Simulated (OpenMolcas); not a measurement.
# Pt²⁺ among point charges: CASSCF and CASPT2 levels and susceptibility

Aim: the splitting of the states of Pt²⁺ in the field of 6 point charges, its lowest levels with spin-orbit coupling and its magnetic susceptibility.

The numbers are computed with OpenMolcas 26.06 (state-averaged CASSCF and CASPT2, spin-orbit coupling by RASSI with atomic mean-field integrals), except any that are marked as measured or tabulated.

## 1. Starting point

| Item | Value |
| --- | --- |
| Species | Pt²⁺ (platinum, Z = 78, 76 electrons) |
| Basis | ANO-RCC-VDZP [7s6p4d2f], 59 functions |
| Scalar Hamiltonian | DKH2, point nucleus |
| Inactive shells | 1s 2s 2p 3s 3p 3d 4s 4p 4d 4f 5s 5p |
| Active space | 8 electrons in 5 orbitals (5d) |
| Some configurations of this space | 5d8 |
| Orbitals | optimised for each spin and parity, averaged over all roots |

The outer shells:

5d8
```
5d [↑↓][↑↓][↑↓][↑ ][↑ ]
```

The ion sits among 6 point charges of -1 e arranged as a tetragonal octahedron (D4h), 1.99 Å from the ion, with the axial distance 2.129 Å.

The work runs as a chain of OpenMolcas steps in one folder; each step below is one input file. Labels, J, g values, rates, χT and fits are worked out afterwards by a script from the matrices that RASSI stores. The input lists half of the charges; inversion (Group=XYZ) makes the rest.

## 2. Basis and integrals

a.inp reads:

```
&GATEWAY
Coord
1

Pt 0.0 0.0 0.0
Basis=ANO-RCC-VDZP
Group=XYZ
NoMove
AngMom=0.0 0.0 0.0
AMFI
XField
3 Angstrom 0
1.990000 0.000000 0.000000 -1.000000
0.000000 1.990000 0.000000 -1.000000
0.000000 0.000000 2.129300 -1.000000
&SEWARD
```

Started as:

```console
> OMP_NUM_THREADS=1 MOLCAS_MEM=1689 MOLCAS_PROJECT=a pymolcas a.inp > a.log
```

The program printed:

```text
Basis set label: PT.ANO-RCC...7S6P4D2F.

      Electronic valence basis set:
      ------------------
      Associated Effective Charge  78.000000 au
      Associated Actual Charge     78.000000 au
      Nuclear Model: Point charge

      Shell  nPrim  nBasis  Cartesian Spherical Contaminant
         s      24       7        X
         p      21       6        X
         d      15       4                 X
         f      11       2                 X
                  Relativistic Douglas-Kroll-Hess integrals:
                    - DKH order of Hamiltonian: 2
                    - DKH order of Properties : 0
                  Atomic mean-field integrals
```

## 3. CASSCF: triplets of even parity, 10 roots

a.inp reads:

```
&RASSCF
FileOrb=start.orb
Symmetry=1
Spin=3
nActEl=8 0 0
Inactive=15 19
Ras2=5 0
CIRoot=10 10 1
SDav=10
CIMx=300
Iter=120 100
PrWF=0.3
OrbListing=Nothing
MaxOrb=0
>>> COPY $Project.JobIph JOB001
```

Started as:

```console
> OMP_NUM_THREADS=1 MOLCAS_MEM=1689 MOLCAS_PROJECT=a pymolcas a.inp > a.log
```

start.orb holds the contracted functions of the basis, ordered by shell, or the orbitals of the step before.

The program printed:

```text
Wave function specifications:
      -----------------------------

      Number of closed shell electrons          68
      Number of electrons in active shells       8
      Max number of holes in RAS1 space          0
      Max nr of electrons in RAS3 space          0
      Number of inactive orbitals               34
      Number of active orbitals                  5
      Number of secondary orbitals              20
      Spin quantum number                      1.0
      State symmetry                             1
Orbital specifications:
      -----------------------

      Symmetry species                           1   2
                                                ag  au
      Frozen orbitals                            0   0
      Inactive orbitals                         15  19
      Active orbitals                            5   0
      RAS1 orbitals                              0   0
      RAS2 orbitals                              5   0
      RAS3 orbitals                              0   0
      Secondary orbitals                         7  13
      Deleted orbitals                           0   0
      Number of basis functions                 27  32
      Number of CSFs                            10
      Number of root(s) required                10
      Iter CI   SX   CI       RASSCF       Energy    max ROT     max BLB   max BLB  Level Ln srch  Step   QN
          iter iter root      energy       change     param      element    value   shift minimum  type update
 Nr of preliminary CI iterations:   1
      Total energies have been shifted. Add               -18000.00 au
        1   1    6    0  -398.06365069    0.00E+00   1.01E-01*  20  27 1  2.65E-01*  0.04   0.00    SX    NO
        2   1    7    0  -398.11848307   -5.48E-02*  3.64E-02   19  25 2  1.14E-01*  0.14   0.00    SX    NO
        3   1    6    0  -398.12978869   -1.13E-02*  2.07E-02   17  23 2 -5.62E-02*  0.08   0.00    SX    NO
        4   1    6    0  -398.13317996   -3.39E-03*  1.27E-02   19  25 2  3.61E-02*  0.11   0.00    SX    NO
        5   1    6    0  -398.13450918   -1.33E-03*  4.48E-03   18  24 2 -2.18E-02*  0.09   0.63    QN   YES
        6   1    5    0  -398.13527270   -7.64E-04* -2.23E-03   18  21 1 -1.85E-03*  0.10   1.03    QN   YES
        7   1    5    0  -398.13528087   -8.18E-06* -2.95E-03   18  21 1 -1.17E-03*  0.10   2.33    LS   YES
        8   1    5    0  -398.13528483   -3.96E-06*  7.28E-04   11  27 2 -8.18E-04*  0.10   1.01    QN   YES
        9   1    4    0  -398.13528599   -1.16E-06*  1.45E-04   20  27 1 -1.71E-04*  0.10   1.19    QN   YES
       10   1    3    0  -398.13528603   -4.03E-08*  9.00E-06   20  27 1 -1.74E-05   0.10   1.06    QN   YES
       11   1    3    0  -398.13528603   -7.53E-10   2.11E-06   17  24 1  4.68E-06   0.10   1.37    QN   YES
      Convergence after 11 iterations
       12   1    3    0  -398.13528603   -9.82E-11   2.11E-06   19  25 2 -1.54E-07   0.10   1.37    QN   YES
      Natural orbitals and occupation numbers for root  1
      sym 1:   2.000000   2.000000   1.000000   2.000000   1.000000
      Natural orbitals and occupation numbers for root  2
      sym 1:   2.000000   1.150793   1.849207   1.849207   1.150793
      Natural orbitals and occupation numbers for root  3
      sym 1:   2.000000   1.849207   1.849207   1.150793   1.150793
::    RASSCF root number  1 Total energy: -18398.18787650
::    RASSCF root number  2 Total energy: -18398.16037956
::    RASSCF root number  3 Total energy: -18398.16037956
::    RASSCF root number  4 Total energy: -18398.15589555
::    RASSCF root number  5 Total energy: -18398.14064585
::    RASSCF root number  6 Total energy: -18398.13669267
::    RASSCF root number  7 Total energy: -18398.13669267
::    RASSCF root number  8 Total energy: -18398.09446249
::    RASSCF root number  9 Total energy: -18398.08991772
::    RASSCF root number 10 Total energy: -18398.08991772
```

## 4. CASSCF: singlets of even parity, 15 roots

a.inp reads:

```
&RASSCF
FileOrb=start.orb
Symmetry=1
Spin=1
nActEl=8 0 0
Inactive=15 19
Ras2=5 0
CIRoot=15 15 1
SDav=15
CIMx=300
Iter=120 100
PrWF=0.3
OrbListing=Nothing
MaxOrb=0
>>> COPY $Project.JobIph JOB002
```

Started as:

```console
> OMP_NUM_THREADS=1 MOLCAS_MEM=1689 MOLCAS_PROJECT=a pymolcas a.inp > a.log
```

The program printed:

```text
Wave function specifications:
      -----------------------------

      Number of closed shell electrons          68
      Number of electrons in active shells       8
      Max number of holes in RAS1 space          0
      Max nr of electrons in RAS3 space          0
      Number of inactive orbitals               34
      Number of active orbitals                  5
      Number of secondary orbitals              20
      Spin quantum number                      0.0
      State symmetry                             1
Orbital specifications:
      -----------------------

      Symmetry species                           1   2
                                                ag  au
      Frozen orbitals                            0   0
      Inactive orbitals                         15  19
      Active orbitals                            5   0
      RAS1 orbitals                              0   0
      RAS2 orbitals                              5   0
      RAS3 orbitals                              0   0
      Secondary orbitals                         7  13
      Deleted orbitals                           0   0
      Number of basis functions                 27  32
      Number of CSFs                            15
      Number of root(s) required                15
      Iter CI   SX   CI       RASSCF       Energy    max ROT     max BLB   max BLB  Level Ln srch  Step   QN
          iter iter root      energy       change     param      element    value   shift minimum  type update
 Nr of preliminary CI iterations:   1
      Total energies have been shifted. Add               -18000.00 au
        1   1    5    0  -398.07671612    0.00E+00  -2.41E-03   18  25 1 -6.00E-03*  0.09   0.00    SX    NO
        2   1    5    0  -398.07677473   -5.86E-05*  8.08E-04   17  25 2 -3.23E-03*  0.09   0.00    SX    NO
        3   1    5    0  -398.07678183   -7.09E-06*  5.45E-04   19  24 2  1.47E-03*  0.09   0.00    SX    NO
        4   1    5    0  -398.07678436   -2.54E-06*  3.32E-04   17  25 2 -1.02E-03*  0.09   0.00    SX    NO
        5   1    5    0  -398.07678534   -9.81E-07*  1.28E-04   17  25 2  6.18E-04*  0.09   0.62    QN   YES
        6   1    4    0  -398.07678597   -6.29E-07* -1.95E-05   18  21 1 -1.58E-05   0.09   1.00    QN   YES
        7   1    3    0  -398.07678597   -5.42E-10  -3.28E-05   18  21 1 -9.92E-06   0.09   2.50    QN   YES
      Convergence after  7 iterations
        8   1    3    0  -398.07678597   -3.49E-10  -3.28E-05   18  22 1  7.87E-07   0.09   2.50    QN   YES
      Natural orbitals and occupation numbers for root  1
      sym 1:   2.000000   1.042693   1.957307   1.957307   1.042693
      Natural orbitals and occupation numbers for root  2
      sym 1:   1.514035   1.965054   1.979682   1.965054   0.576176
      Natural orbitals and occupation numbers for root  3
      sym 1:   2.000000   1.852788   1.147213   1.852787   1.147212
::    RASSCF root number  1 Total energy: -18398.12985695
::    RASSCF root number  2 Total energy: -18398.12751593
::    RASSCF root number  3 Total energy: -18398.10244080
::    RASSCF root number  4 Total energy: -18398.10244079
::    RASSCF root number  5 Total energy: -18398.10174041
::    RASSCF root number  6 Total energy: -18398.08930837
::    RASSCF root number  7 Total energy: -18398.08925715
::    RASSCF root number  8 Total energy: -18398.07604598
::    RASSCF root number  9 Total energy: -18398.07604598
::    RASSCF root number 10 Total energy: -18398.06449246
::    RASSCF root number 11 Total energy: -18398.06137638
::    RASSCF root number 12 Total energy: -18398.06137638
::    RASSCF root number 13 Total energy: -18398.05870477
::    RASSCF root number 14 Total energy: -18398.05665318
::    RASSCF root number 15 Total energy: -18397.95453407
```

## 5. State interaction with spin-orbit coupling

a.inp reads:

```
&RASSI
NrOfJobIphs=2 10 15
1 2 3 4 5 6 7 8 9 10
1 2 3 4 5 6 7 8 9 10 11 12 13 14 15
IphNames
JOB001
JOB002
EJob
SpinOrbit
DIPRint=1.0
SOCoupling=1000.0
Subsets=2
Property=9
'ANGMOM' 1 'ANGMOM' 2 'ANGMOM' 3 'MLTPL  1' 1 'MLTPL  1' 2 'MLTPL  1' 3
'AMFI' 1 'AMFI' 2 'AMFI' 3
SOProperty=3
'ANGMOM' 1 'ANGMOM' 2 'ANGMOM' 3
```

The program printed:

```text
SPIN-FREE ENERGIES:
  (Shifted by EMIN (a.u.) =     -18398.1878765048)

 SF State       Relative EMIN(au)   Rel lowest level(eV)    D:o, cm**(-1)      L_eff

     1             0.0000000000        0.0000000000              0.0000         3.0
     2             0.0274969444        0.7482299749           6034.8817         3.0
     3             0.0274969444        0.7482299749           6034.8817         3.0
     4             0.0319809572        0.8702461801           7019.0088         3.0
     5             0.0472306573        1.2852116591          10365.9311         2.8
     6             0.0511838316        1.3927830118          11233.5526         2.9
     7             0.0511838316        1.3927830118          11233.5526         2.9
    11             0.0580195551        1.5787925238          12733.8205         2.6
    12             0.0603605722        1.6424948436          13247.6143         2.7
    13             0.0854357097        2.3248240954          18750.9709         2.4
    14             0.0854357102        2.3248241097          18750.9710         2.4
    15             0.0861360997        2.3438826783          18904.6887         2.3
     8             0.0934140175        2.5419249114          20502.0071         1.4
    10             0.0979587841        2.6655943092          21499.4680         1.1
     9             0.0979587841        2.6655943092          21499.4680         1.1
    16             0.0985681375        2.6821756600          21633.2056         4.0
    17             0.0986193546        2.6835693503          21644.4465         3.8
    18             0.1118305288        3.0430637128          24543.9641         3.9
    19             0.1118305288        3.0430637128          24543.9641         3.9
    20             0.1233840430        3.3574508510          27079.6674         3.6
    21             0.1265001248        3.4422437574          27763.5683         3.8
    22             0.1265001248        3.4422437574          27763.5683         3.8
    23             0.1291717344        3.5149419563          28349.9188         3.6
    24             0.1312233241        3.5707685565          28800.1907         3.8
    25             0.2333424331        6.3495710747          51212.7445         0.5
     Dipole printing threshold changed to   1.00000000E+00
Eigenvalues of complex Hamiltonian:
   -----------------------------------
  (Shifted by EMIN (a.u.) =     -18398.1878765048)

 SO State       Relative EMIN(au)   Rel lowest level(eV)    D:o, cm**(-1)     J-value

     1            -0.0224665855        0.0000000000              0.0000         3.4
     2            -0.0224446132        0.0005978981              4.8224         2.9
     3            -0.0224446132        0.0005978980              4.8224         2.9
     4            -0.0036012785        0.5133511555           4140.4563         2.4
     5             0.0000542947        0.6128243711           4942.7619         3.4
     6             0.0009379947        0.6368710729           5136.7116         1.7
     7             0.0057865422        0.7688067705           6200.8448         3.7
     8             0.0057865422        0.7688067707           6200.8448         3.7
     9             0.0129619691        0.9640600833           7775.6690         3.4
    10             0.0270568460        1.3476012225          10869.1369         2.0
    11             0.0272719021        1.3534531981          10916.3362         1.6
    12             0.0296619777        1.4184904680          11440.8972         2.1
    13             0.0296619778        1.4184904718          11440.8972         2.1
    14             0.0329974555        1.5092534438          12172.9500         1.8
    15             0.0399842821        1.6993746791          13706.3811         2.3
    16             0.0482622411        1.9246294191          15523.1831         1.9
    17             0.0482622411        1.9246294188          15523.1831         1.9
    18             0.0526932222        2.0452025586          16495.6711         2.9
    19             0.0558930123        2.1322732811          17197.9438         1.9
    20             0.0572490715        2.1691735328          17495.5644         2.3
    21             0.0572490717        2.1691735376          17495.5645         2.3
    22             0.0720765394        2.5726494900          20749.8175         1.1
    23             0.0725080260        2.5843908377          20844.5179         1.8
    24             0.0725080260        2.5843908379          20844.5179         1.8
    25             0.0914659329        3.1002617651          25005.2975         1.6
    26             0.0957126726        3.2158214391          25937.3491         1.8
    27             0.0957973937        3.2181268176          25955.9432         1.1
    28             0.0969191968        3.2486526356          26202.1506         1.5
    29             0.1007434621        3.3527161944          27041.4798         2.5
    30             0.1021881248        3.3920274706          27358.5466         1.5
    31             0.1050988867        3.4712333352          27997.3850         1.2
    32             0.1050988867        3.4712333354          27997.3850         1.2
    33             0.1090664597        3.5791964986          28868.1666         1.1
    34             0.1122794788        3.6666272004          29573.3428         3.4
    35             0.1136269887        3.7032948128          29869.0870         3.2
    36             0.1136269888        3.7032948169          29869.0871         3.2
    37             0.1220552651        3.9326398994          31718.8799         2.8
    38             0.1227625055        3.9518848907          31874.1012         3.3
    39             0.1227625059        3.9518848994          31874.1013         3.3
    40             0.1371351612        4.3429847744          35028.5345         2.4
    41             0.1405199290        4.4350890007          35771.4052         2.1
Weights of the five most important spin-orbit-free states for each spin-orbit state.

 SO State  Total energy (au)           Spin-free states, spin, and weights
 -------------------------------------------------------------------------------------------------------
    1        -0.022467       1 1.0  0.6945    2 1.0  0.1235    3 1.0  0.1235    7 1.0  0.0163    6 1.0  0.0163
    2        -0.022445       1 1.0  0.6894    4 1.0  0.1219    3 1.0  0.1148    2 1.0  0.0351   22 0.0  0.0142
    3        -0.022445       1 1.0  0.6894    4 1.0  0.1219    2 1.0  0.1148    3 1.0  0.0351   21 0.0  0.0142
    4        -0.003601       3 1.0  0.3960    2 1.0  0.3960    5 1.0  0.0682   12 0.0  0.0497    7 1.0  0.0306
    5         0.000054       4 1.0  0.4723    2 1.0  0.1156    3 1.0  0.1156   11 0.0  0.0937    6 1.0  0.0894
    6         0.000938       3 1.0  0.3452    2 1.0  0.3452    7 1.0  0.1306    6 1.0  0.1306   16 0.0  0.0417
    7         0.005787       4 1.0  0.2550    6 1.0  0.2099    5 1.0  0.2061    2 1.0  0.1520    3 1.0  0.1170
    8         0.005787       4 1.0  0.2550    7 1.0  0.2099    5 1.0  0.2061    3 1.0  0.1520    2 1.0  0.1170
    9         0.012962       5 1.0  0.4990    6 1.0  0.1949    7 1.0  0.1949   12 0.0  0.0540   17 0.0  0.0383
   10         0.027057      12 0.0  0.4098    7 1.0  0.1505    6 1.0  0.1505    8 1.0  0.1028    5 1.0  0.0907
   11         0.027272      11 0.0  0.4489    6 1.0  0.1669    7 1.0  0.1669   10 1.0  0.0570    9 1.0  0.0570
   12         0.029662       4 1.0  0.2478    3 1.0  0.2047    1 1.0  0.1791   13 0.0  0.1610    5 1.0  0.0391
```

Time for these steps: 5.4 s (1 thread of Arm Neoverse V1, shared host).

States without spin-orbit coupling:

```
state  degeneracy  E (cm-1)  free-ion L (%)
  3B1           1         0         F (100)
   3E           2      6035          F (99)
  3B2           1      7019         F (100)
  3A2           1     10366          F (86)
   3E           2     11234          F (96)
  1B1           1     12734          D (77)
  1A1           1     13248          D (70)
   1E           2     18751          D (82)
  1B2           1     18905          D (87)
  3A2           1     20502          P (86)
   3E           2     21499          P (96)
  1A2           1     21633         G (100)
  1A1           1     21644          G (89)
   1E           2     24544          G (95)
  1A1           1     27080          G (79)
   1E           2     27764          G (88)
  1B1           1     28350          G (77)
  1B2           1     28800          G (87)
  1A1           1     51213          S (96)
```

With spin-orbit coupling:

```csv
E (cm-1),Degeneracy,Label,2S+1,g
0.0,1,B2,3,
4.8,2,E,3,0.00 0.00 6.12
4140,1,A1,3,
4943,1,B1,3,
5137,1,A2,3,
6201,2,E,3,0.00 0.00 0.66
7776,1,A1,3,
10869,1,A1,3,
10916,1,B1,3,
11441,2,E,3,0.00 0.00 0.46
12173,1,B2,3,
13706,1,B1,3,
15523,2,E,3,0.00 0.00 2.83
16496,1,A2,3,
17198,1,B2,3,
17496,2,E,3,0.00 0.00 1.48
20750,1,B2,3,
20845,2,E,3,0.00 0.00 2.20
25005,1,A1,1,
25937,1,A1,3,
25956,1,B1,3,
26202,1,A1,3,
27041,1,B1,1,
27359,1,A2,1,
```

Principal g values are given for doublets only; a zero marks a field direction without first-order Zeeman splitting.

Powder χT (cm³ K/mol): 1.36 at 2 K, 2.16 at 5 K, 2.36 at 10 K, 2.41 at 20 K, 2.43 at 50 K, 2.45 at 100 K, 2.47 at 150 K, 2.48 at 200 K, 2.50 at 250 K, 2.52 at 300 K.

Orbitals of the lowest block (energies include the constant potential of the surroundings):

```
shell     space  energy (hartree)  mean occupation  ⟨r²⟩ (bohr²)
   1s  inactive        -2889.4512            2.000      0.000375
   2s  inactive         -512.8533            2.000       0.00612
   2p  inactive         -446.6192            6.000       0.00512
   3s  inactive         -122.3557            2.000        0.0398
   3p  inactive         -102.6072            6.000        0.0407
   3d  inactive          -80.1005           10.000        0.0340
   4s  inactive          -27.0026            2.000         0.195
   4p  inactive          -20.3747            6.000         0.220
   4d  inactive          -11.9489           10.000         0.253
   4f  inactive           -2.5894           14.000         0.318
   5s  inactive           -3.6402            2.000          1.05
   5p  inactive           -1.7985            6.000          1.39
   5d      RAS2                              8.000          2.95
```

(Continued in part 2 of 2.)
